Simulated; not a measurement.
# Mg2TeS: ab initio molecular dynamics

Computed with an electronic-structure code (DFT PBEsol, scalar-relativistic, plane waves, PAW, unless a step's input says otherwise).

## 1. The starting structure

It takes space group R3m (No. 160, trigonal). The conventional cell has a = 4.310 Å, b = 4.310 Å, c = 21.245 Å, α = 90.00°, β = 90.00°, γ = 120.00°. Mg (site symmetry 3m) is surrounded by 3 S at 2.58 Å and 1 Te at 2.81 Å. Mg (site symmetry 3m) is surrounded by 1 S at 2.47 Å and 3 Te at 2.74 Å. Te (site symmetry 3m) has 4 Mg at 2.74 to 2.81 Å as nearest neighbours. S (site symmetry 3m) has 4 Mg at 2.47 to 2.58 Å as nearest neighbours.

Coordinates:

```xyz
4
Lattice="2.1548 1.2441 7.0815 -2.1548 1.2441 7.0815 0.0000 -2.4881 7.0815" Properties=species:S:1:pos:R:3 pbc="T T T"
Mg    0.0000    0.0000   21.0475
Mg    0.0000    0.0000   10.8359
Te    0.0000    0.0000    2.6151
S     0.0000    0.0000   13.3016
```

The structure comes from the Materials Project (structure only). Such an entry need not be the stable form.

## 2. Quick check of gap, pressure and forces

The input, input.yaml:

```yaml
crystal:
  lattice:
    - [2.1547700298, 1.2440570568, 7.081509934]
    - [-2.1547700298, 1.2440570568, 7.081509934]
    - [0.0, -2.4881141135, 7.081509934]
  atoms:
    - { symbol: Mg, position: [0.99072433, 0.99072433, 0.99072433] }
    - { symbol: Mg, position: [0.510055, 0.510055, 0.510055] }
    - { symbol: Te, position: [0.123097, 0.123097, 0.123097] }
    - { symbol: S, position: [0.626121, 0.626121, 0.626121] }
basis:
  ecutwfc: 420
kpoints:
  mp_grid: { grid: [6, 6, 6] }
hamiltonian:
  xc: pbesol
scf:
  occupations: { method: gaussian, width: 0.1 }
output:
  forces: true
  stress: true
  eigenvalues: true
```

Launch:

```bash
> dft run input.yaml --threads 4 --pin off --max-ram 5120MiB --backend cpu --events-out ev --progress --plain --runs-dir out
```

**Question.** How long does this run take on 4 threads of Arm Neoverse N1, shared host, and how much memory does it need?

About 4.3 s, with a peak of 0.4 GiB.
